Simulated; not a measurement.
# Be2ZnSe3: properties of a relaxed candidate, part 3 of 4

The task, for Be2ZnSe3: repeat the electronic structure at other levels of theory.

DFT PBE, scalar-relativistic, plane waves, PAW. The steps go on from the part before.

## Step 6: The same geometry with LDA

input.yaml reads:

```yaml
crystal:
  lattice:
    - [-1.8871845406, 1.8871845406, 8.1287059405]
    - [1.8871845406, -1.8871845406, 8.1287059405]
    - [1.8871845406, 1.8871845406, -8.1287059405]
  atoms:
    - { symbol: Be, position: [0.827998996, 0.827998996, 0.0] }
    - { symbol: Be, position: [0.172001004, 0.172001004, 0.0] }
    - { symbol: Zn, position: [0.5, 0.5, 0.0] }
    - { symbol: Se, position: [0.4045472051, 0.9045472051, 0.5] }
    - { symbol: Se, position: [0.0954527949, 0.5954527949, 0.5] }
    - { symbol: Se, position: [0.75, 0.25, 0.5] }
basis:
  ecutwfc: 420
kpoints:
  mp_grid: { grid: [8, 8, 8] }
  band_path:
    path:
      - [[0.0, 0.0, 0.0], [0.0, 0.0, 0.5], [0.25, 0.25, 0.25], [0.0, 0.5, 0.0], [0.0, 0.0, 0.0], [0.5, 0.5, -0.5], [0.26347491, 0.73652509, -0.26347491]]
      - [[-0.26347491, 0.26347491, 0.26347491], [0.0, 0.0, 0.0]]
      - [[0.0, 0.0, 0.5], [-0.02694982, 0.02694982, 0.5]]
      - [[0.5, 0.5, -0.02694982], [0.5, 0.5, -0.5]]
    npoints: 14
hamiltonian:
  xc: lda
scf:
  occupations: { method: gaussian, width: 0.02 }
  n_extra_bands: 15
output:
  forces: true
  stress: true
  eigenvalues: true
  populations: true
  dos: { projected: true, de: 0.02, nscf_kmesh: { grid: [12, 12, 12] } }
  bader: true
  write_density: true
  write_potential: true
  elf: true
  volumetric_format: npy
```

On the command line:

```bash
$ dft run input.yaml --threads 1 --pin off --max-ram 2560MiB --backend cpu --events-out ev --progress --plain --runs-dir out
```

The log of the run:

```text
Warning: RAYON_NUM_THREADS=1 ignored (pool sized by the plan → 1); use --threads N
basis.fft_grid_basis auto: the FFT boxes are laid along the combinations [[1, -1, 0], [0, 1, 0], [1, 0, 1]] of the cell's own vectors, 5.338, 8.556 and 3.774 Å long. The dense box has 36×60×27 points. Along the cell's own vectors, as sized, it would have 60×60×60, 3.70 times as many. Of the 8 symmetry operations that the crystal satisfies within crystal.symmetry.tolerance (time reversal apart; of a slab, those that keep its plane) the dense box along the cell's own vectors carries 8, and the one as laid loses 7 of those. basis.fft_grid_basis: typed keeps the cell's own vectors: state it where this run's energies or levels are differenced outside the engine with another run's, or held beside a run that keeps those vectors. Those combinations have planes normal to reciprocal vector 3, as the cell's own vectors have. Each planar average written beside output.write_density, output.write_potential has a row for each plane of the box: 27. The volumetric files lie along those combinations, not along the cell's own vectors: a cube or XSF file states them, and fields.json those of NumPy files.
scf.n_extra_bands = 15 over 32 filled bands (N_el = 64.0): the run solves 47 bands
Engine: dft, x86_64-unknown-linux-gnu
Pseudopotentials: kind: paw
Pseudopotential: Be, paw, valence charge 2, recommended cutoff 420 eV (normal), Be.paw
Pseudopotential: Zn, paw, valence charge 12, recommended cutoff 420 eV (normal), Zn.paw
Pseudopotential: Se, paw, valence charge 16, recommended cutoff 420 eV (normal), Se.paw
Functional definition: SPW92
  exchange = slater_x
  correlation = pw_c
Crystal: 6 atoms, lattice volume = 115.800 Å³
Basis set: ecut = 420 eV, 2247 PW (Γ), FFT grids on a1−a2, a2, a1+a3
Bands: 47, of which v1, the nominal top of the filled ones, is band 32 counted from 1 (31 counted from 0)
Symmetry: 8 space group operations
Space group: I-4m2 (ITA 119), of the structure as read, at distance tolerance 4.9e-5 Å
k-points: 59 of 512 (time reversal used)
Non-local potential: Be, projectors of the file, l = 0: 2, l = 1: 2, l = 2: 1
Non-local potential: Zn, projectors of the file, l = 0: 2, l = 1: 2, l = 2: 3, l = 3: 1
Non-local potential: Se, projectors of the file, l = 0: 2, l = 1: 2, l = 2: 3, l = 3: 1
PAW form: soft (Blöchl's): semilocal exchange-correlation on the pseudo side does not see the compensation charge
PAW frozen core: Be, regenerated for the run's functional, and the local potential with it (the file was generated under x = pbe(κ = 0.804, μ = 0.2195149727645171), c = pbe(β = 0.06672455060314922))
PAW frozen core: Zn, regenerated for the run's functional, and the local potential with it (the file was generated under x = pbe(κ = 0.804, μ = 0.2195149727645171), c = pbe(β = 0.06672455060314922))
PAW frozen core: Se, regenerated for the run's functional, and the local potential with it (the file was generated under x = pbe(κ = 0.804, μ = 0.2195149727645171), c = pbe(β = 0.06672455060314922))
PAW one-centre angular grid: Be, 110 points (default); XC on 64 Gauss nodes
PAW one-centre angular grid: Zn, 590 points (default); XC on 64 Gauss nodes
PAW one-centre angular grid: Se, 590 points (default); XC on 64 Gauss nodes
Initial density: superposition of atomic densities (neutral atoms: chi_scale 0, normalization atom), corrected by the library's trained network
Initial wavefunctions: pseudopotential atomic-orbital guess
Functional: x = slater, c = lda
SCF iter   1: F=—  HF=-19576.874860 eV  |F-HF|=—  |Δ(HF+E_count)|=         —  Δρ=4.50e-3  dr2=2.01e-2  ethr=1.77e-3  ⟨swp⟩=7.6  Hψ=12325  notcnv=0  defer=144
preconditioner: auto → Resta (q_TF=auto, 2.472 Å⁻¹)  ε∞=3.5  [insulator: Δε(μ)=2.463 eV  Ē_g=12.787 eV  σ=0.020 eV  W_gap=1.00  n_scr=26 (ndim 8)  ℏωp=20.1 eV  f_vac=0.038  D(μ)=0.00/eV (n_scr^D=0)  ε∞_Penn≈3.5]
SCF iter   2: F=—  HF=-19576.870703 eV  |F-HF|=—  |Δ(HF+E_count)|=   4.16e-3  Δρ=2.10e-3  dr2=2.94e-3  ethr=3.14e-5  ⟨swp⟩=2.3  Hψ=4000  notcnv=0  defer=485
SCF iter   3: F=—  HF=-19576.870336 eV  |F-HF|=—  |Δ(HF+E_count)|=   3.67e-4  Δρ=9.74e-4  dr2=5.51e-4  ethr=4.59e-6  ⟨swp⟩=2.0  Hψ=3479  notcnv=0  defer=485
SCF iter   4: F=—  HF=-19576.870216 eV  |F-HF|=—  |Δ(HF+E_count)|=   1.20e-4  Δρ=3.51e-4  dr2=1.14e-4  ethr=8.61e-7  ⟨swp⟩=2.0  Hψ=3172  notcnv=0  defer=485
SCF iter   5: F=—  HF=-19576.870175 eV  |F-HF|=—  |Δ(HF+E_count)|=   4.13e-5  Δρ=6.88e-5  dr2=7.30e-6  ethr=1.79e-7  ⟨swp⟩=2.0  Hψ=3110  notcnv=0  defer=485
SCF iter   6: F=—  HF=-19576.870175 eV  |F-HF|=—  |Δ(HF+E_count)|=   3.55e-8  Δρ=3.24e-5  dr2=1.21e-6  ethr=1.14e-8  ⟨swp⟩=2.9  Hψ=3685  notcnv=0  defer=485
SCF iter   7: F=-19576.870175 eV  HF=-19576.870175 eV  |F-HF|=6.56e-9  |Δ(HF+E_count)|=   3.78e-7  Δρ=6.00e-6  dr2=4.63e-8  ethr=1.56e-10  ⟨swp⟩=12.3  Hψ=20676  notcnv=0
SCF 1 converged in 7 iterations: F = -19576.870175 eV  dr2 = 4.63e-8
NSCF: frozen V_eff on 130 k-points
NSCF: frozen V_eff on 163 k-points
SCF converged after 7 iterations
Free energy (F): -19576.870175 eV
Harris-Foulkes:  -19576.870175 eV  (|F-HF|=6.56e-9)
Internal energy: -19576.870175 eV  (E = F + TS)
E sigma→0 (E₀):  -19576.870175 eV
Fermi energy:    7.731126 eV
--- Per-component energies (eV) ---
  E_band       = -1183.810900
  E_kinetic    = 528.166811
  E_local      = -9671.510849  (includes V_loc(G=0)·N_el)
  E_nonlocal   = -1142.746265
  E_hartree    = 4625.793396
  E_xc         = -484.866096
  E_vxc        = -390.016153  (∫ρ·V_xc dr)
  E_paw        = -7346.640870  (= ΣΔE_a)
  E_vpaw       = 240.707029  (= ΣTr[D̂ρ^β])
  E_aug_tail   = -0.002158  (compensation charges beyond the density's cutoff)
  E_ewald      = -6093.333947
  E_core_change = 8.269802  (= ΣΔE_core)
  E_smearing   = -0.000000  (= −TS)
  E_closure    = -0.000000  (closes the sum)
  Σ components = -19576.870175   (vs F -19576.870175, Δ=0.00e0)
--- Forces (eV/Å), atoms counted from 1 ---
  atom   1  Be    -0.00000000    -0.00000000     0.00988238
  atom   2  Be    -0.00000000    -0.00000000    -0.00988238
  atom   3  Zn    -0.00000000    -0.00000000     0.00000000
  atom   4  Se     0.00000000     0.00000000     0.19873706
  atom   5  Se     0.00000000     0.00000000    -0.19873706
  atom   6  Se     0.00000000     0.00000000     0.00000000
  max |Σ_I F_I| component: 1.15e-17 eV/Å
--- Stress (GPa, compression-positive) ---
       -4.553411       0.000000      -0.000000
        0.000000      -4.553411       0.000000
        0.000000       0.000000      -4.927451
  P = ⅓ Tr σ = -4.6781 GPa (-46.781 kbar)
--- Band table (eV; the first three rows and the last of 59) ---
  k-point 0: bands = ["-40.5127", "-40.5127", "-40.5120", "-40.5120", "-40.5113", "-40.5113", "-40.5021", "-40.5020", "-40.4966", "-40.4966", "-40.4924", "-40.4865", "-40.4844", "-40.4844", "-40.4779", "-7.1321", "-6.2412", "-5.9599", "-0.0930", "-0.0365", "-0.0365", "0.0704", "0.2246", "2.0847", "2.7825", "4.0402", "4.0402", "4.6771", "4.6771", "6.2338", "6.4992", "6.4992", "8.9629", "9.2843", "9.8684", "10.8005", "11.2519", "11.6425", "11.6425", "11.7791", "15.3221", "15.3221", "15.5231", "15.9410", "15.9410", "17.2635", "17.5722"]
  k-point 1: bands = ["-40.5128", "-40.5128", "-40.5120", "-40.5120", "-40.5113", "-40.5113", "-40.5019", "-40.5018", "-40.4967", "-40.4966", "-40.4922", "-40.4865", "-40.4844", "-40.4844", "-40.4778", "-6.9588", "-6.1564", "-5.9020", "-0.0523", "-0.0459", "-0.0123", "0.1071", "0.2028", "1.8456", "2.5620", "3.6702", "3.8841", "4.4959", "4.5049", "5.3546", "5.8126", "6.0522", "10.1267", "10.1949", "10.7421", "11.0988", "11.5967", "12.1709", "12.3993", "12.7326", "13.5288", "13.6402", "15.3401", "15.6563", "16.3660", "16.7197", "18.1397"]
  k-point 2: bands = ["-40.5129", "-40.5128", "-40.5121", "-40.5120", "-40.5111", "-40.5111", "-40.5015", "-40.5015", "-40.4967", "-40.4967", "-40.4919", "-40.4866", "-40.4844", "-40.4844", "-40.4777", "-6.4955", "-5.9530", "-5.7800", "-0.0500", "0.0106", "0.1035", "0.1164", "0.2009", "1.6109", "2.1395", "2.9057", "3.1804", "3.4787", "4.4974", "4.9057", "4.9379", "5.2183", "10.0289", "10.3621", "11.2738", "11.9241", "12.5526", "12.9431", "13.5730", "13.8847", "14.1655", "14.5489", "14.9334", "15.4621", "15.6678", "16.5836", "16.7542"]
  k-point 58: bands = ["-40.5128", "-40.5128", "-40.5120", "-40.5120", "-40.5113", "-40.5113", "-40.5021", "-40.5020", "-40.4966", "-40.4966", "-40.4924", "-40.4865", "-40.4844", "-40.4844", "-40.4779", "-6.9256", "-6.7279", "-5.6520", "-0.0353", "-0.0353", "-0.0305", "0.0439", "0.2246", "1.4408", "3.8328", "3.8328", "4.3543", "4.6764", "5.2722", "5.2722", "5.9778", "5.9778", "9.0116", "10.1439", "10.4480", "10.7998", "10.9826", "11.6695", "12.6713", "12.6713", "13.3287", "13.3287", "14.8595", "15.9559", "17.5426", "17.5426", "18.1782"]
--- Löwdin populations: 6 sites ---
  site symbol       q [e]
     0     Be      0.6133
     1     Be      0.6133
     2     Zn     10.7810
     3     Se     17.0448
     4     Se     17.0448
     5     Se     17.0459
  spilling = 0.013387 (of n_electrons = 64.000000)
--- Bader charges: 6 sites ---
  site symbol  charge [e]  shift [e]
     0     Be      1.5428     0.0000
     1     Be      1.5428     0.0000
     2     Zn      0.6716     0.0000
     3     Se     -1.1123     0.0000
     4     Se     -1.1123     0.0000
     5     Se     -1.5324     0.0000
  estimated error of the sums over rays = 4.9e-4 e
```

Run time: 1.9 min. Hardware: 1 thread of Intel Xeon 6975P-C (Granite Rapids), shared host; peak memory 0.76 GiB.

Per atom:

| atom | Löwdin electrons | Bader charge (e) | Bader volume (Å³) |
| --- | --- | --- | --- |
| Be1 | 0.61 | +1.54 | 3.0 |
| Be2 | 0.61 | +1.54 | 3.0 |
| Zn3 | 10.78 | +0.67 | 15.2 |
| Se4 | 17.04 | -1.11 | 30.8 |
| Se5 | 17.04 | -1.11 | 30.8 |
| Se6 | 17.05 | -1.53 | 33.0 |

The Löwdin counts miss 0.86 of the 64 electrons, which the atomic orbitals do not span, so they are no charges.

From bands.tsv, the levels nearest the gap at the path's corners, in eV from the valence-band top:

```
point  band 29  band 30  band 31  band 32  band 33  band 34  band 35  band 36
    Γ    -1.82    -0.27     0.00     0.00     2.46     2.79     3.37     4.30
    X    -3.01    -2.91    -2.48    -2.46     2.53     3.34     4.25     4.30
    P    -2.96    -2.75    -2.55    -2.54     2.96     3.08     3.45     4.68
    N    -1.47    -1.44    -1.09    -0.46     3.13     4.26     4.42     5.32
    Γ    -1.82    -0.27     0.00     0.00     2.46     2.79     3.37     4.30
    M    -1.23    -1.23    -0.52    -0.52     2.51     3.64     3.95     4.30
    S    -1.47    -1.39    -1.35    -0.45     3.22     3.83     4.44     5.38
   S0    -1.47    -1.39    -1.35    -0.45     3.22     3.83     4.44     5.38
    Γ    -1.82    -0.27     0.00     0.00     2.46     2.79     3.37     4.30
    X    -3.01    -2.91    -2.48    -2.46     2.53     3.34     4.25     4.30
    R    -2.95    -2.88    -2.50    -2.48     2.58     3.38     4.26     4.32
    G    -2.95    -2.88    -2.50    -2.48     2.58     3.38     4.26     4.32
    M    -1.23    -1.23    -0.52    -0.52     2.51     3.64     3.95     4.30
```

Highest filled and lowest empty level along the path:

```
distance (1/Å)  highest filled (eV)  lowest empty (eV)
          0.00                 0.00               2.46
          0.34                -0.56               3.78
          0.67                -1.50               3.30
          1.01                -2.33               2.64
          1.20                -2.46               2.54
          1.26                -2.49               2.62
          1.32                -2.52               2.78
          1.37                -2.54               2.96
          1.61                -2.14               2.94
          1.85                -1.45               3.40
          2.08                -0.66               3.31
          2.32                -0.44               3.28
          2.57                -0.27               3.71
          2.81                -0.07               3.17
          3.06                 0.00               2.46
          3.17                -0.08               2.64
          3.28                -0.27               2.59
          3.39                -0.48               2.52
          3.56                -0.51               2.66
          3.78                -0.45               3.25
          4.01                -0.41               2.98
          4.23                -0.45               3.22
          4.42                -0.44               3.73
          4.67                -0.20               3.74
          4.92                -0.03               3.00
          5.11                -2.46               2.53
          5.13                -2.46               2.53
          5.14                -2.47               2.55
          5.16                -2.47               2.57
          5.25                -2.53               2.80
          5.57                -1.39               4.35
          5.89                -0.31               3.71
          6.21                -0.51               2.59
```

States per cell in windows of 1 eV, from dos.tsv and pdos.tsv (zero at the valence-band top):

| from | to | total | Be 2s | Zn 3d | Se 4p |
| --- | --- | --- | --- | --- | --- |
| -6 | -5 | 0.79 | 0.05 | 0.02 | 0.58 |
| -5 | -4 | 3.84 | 0.48 | 0.15 | 2.69 |
| -4 | -3 | 2.84 | 0.12 | 0.08 | 2.37 |
| -3 | -2 | 4.40 | 0.08 | 0.08 | 3.87 |
| -2 | -1 | 4.39 | 0.03 | 0.09 | 3.93 |
| -1 | 0 | 1.73 | 0.00 | 0.05 | 1.59 |
| 0 | 1 | 0.00 | 0.00 | 0.00 | 0.00 |
| 1 | 2 | 0.00 | 0.00 | 0.00 | 0.00 |
| 2 | 3 | 0.22 | 0.01 | 0.00 | 0.01 |
| 3 | 4 | 3.00 | 0.21 | 0.00 | 0.40 |
| 4 | 5 | 3.26 | 0.49 | 0.00 | 0.32 |
| 5 | 6 | 4.33 | 0.48 | 0.00 | 0.39 |
| 6 | 7 | 4.49 | 0.42 | 0.00 | 0.37 |
| 7 | 8 | 3.53 | 0.34 | 0.00 | 0.29 |

A further 46 or so states lie below the table's range.

Axes a, b and c in the maps are those of this run's conventional cell (a, b, c = 3.774, 3.774, 16.257 Å).

Density in a lattice plane of the grid's cell (edges 3.77 and 16.26 Å, at 0.000 of the third edge), which holds Be and Zn and Se.

Values in e/Å³, 12 rows by 6 columns:
```
 0.08  0.06  0.03  0.01  0.03  0.06
 0.06  0.19  0.19  0.19  0.19  0.19
 0.11  0.30  2.83 40.71  2.82  0.30
 0.03  0.04  0.12  0.19  0.12  0.04
 0.13  0.09  0.03  0.02  0.03  0.09
42.31  1.98  0.18  0.12  0.18  1.98
 0.14  0.31  2.45 31.22  2.46  0.32
 0.03  0.06  0.20  0.34  0.20  0.06
 0.10  0.07  0.03  0.02  0.03  0.07
 0.06  0.24  0.29  0.34  0.30  0.24
 0.09  0.26  2.41 31.30  2.38  0.26
 0.00  0.03  0.08  0.12  0.08  0.03
```
Columns run along the first of these edges and rows up along the second, over one cell in 6 and 12 even steps from the bottom left corner. Atoms in the plane (fractional): Be at (0.00, 0.83), Be at (0.00, 0.17), Zn at (0.00, 0.50), Se at (0.50, 0.40), Se at (0.50, 0.10), Se at (0.50, 0.75).

ELF in the same plane.

Ten even steps from '0' (0.00) to '9' (0.85):
```
000000
210001
013331
099999
288188
038983
001310
100000
221012
012421
139893
178187
038883
001210
210001
012221
089898
288188
048884
002420
```
Columns run along the first of these edges and rows up along the second, over one cell in 6 and 20 even steps from the bottom left corner. Atoms in the plane (fractional): Be at (0.00, 0.83), Be at (0.00, 0.17), Zn at (0.00, 0.50), Se at (0.50, 0.40), Se at (0.50, 0.10), Se at (0.50, 0.75).

Both are smooth fields of the valence electrons: close to the nuclei they are not physical.

The highest ELF values outside the cores: 0.90 on the Be–Se line, 0.9 Å from Be; 0.83 on the Se–Zn line, 0.9 Å from Se.

[end of part 3 of 4]
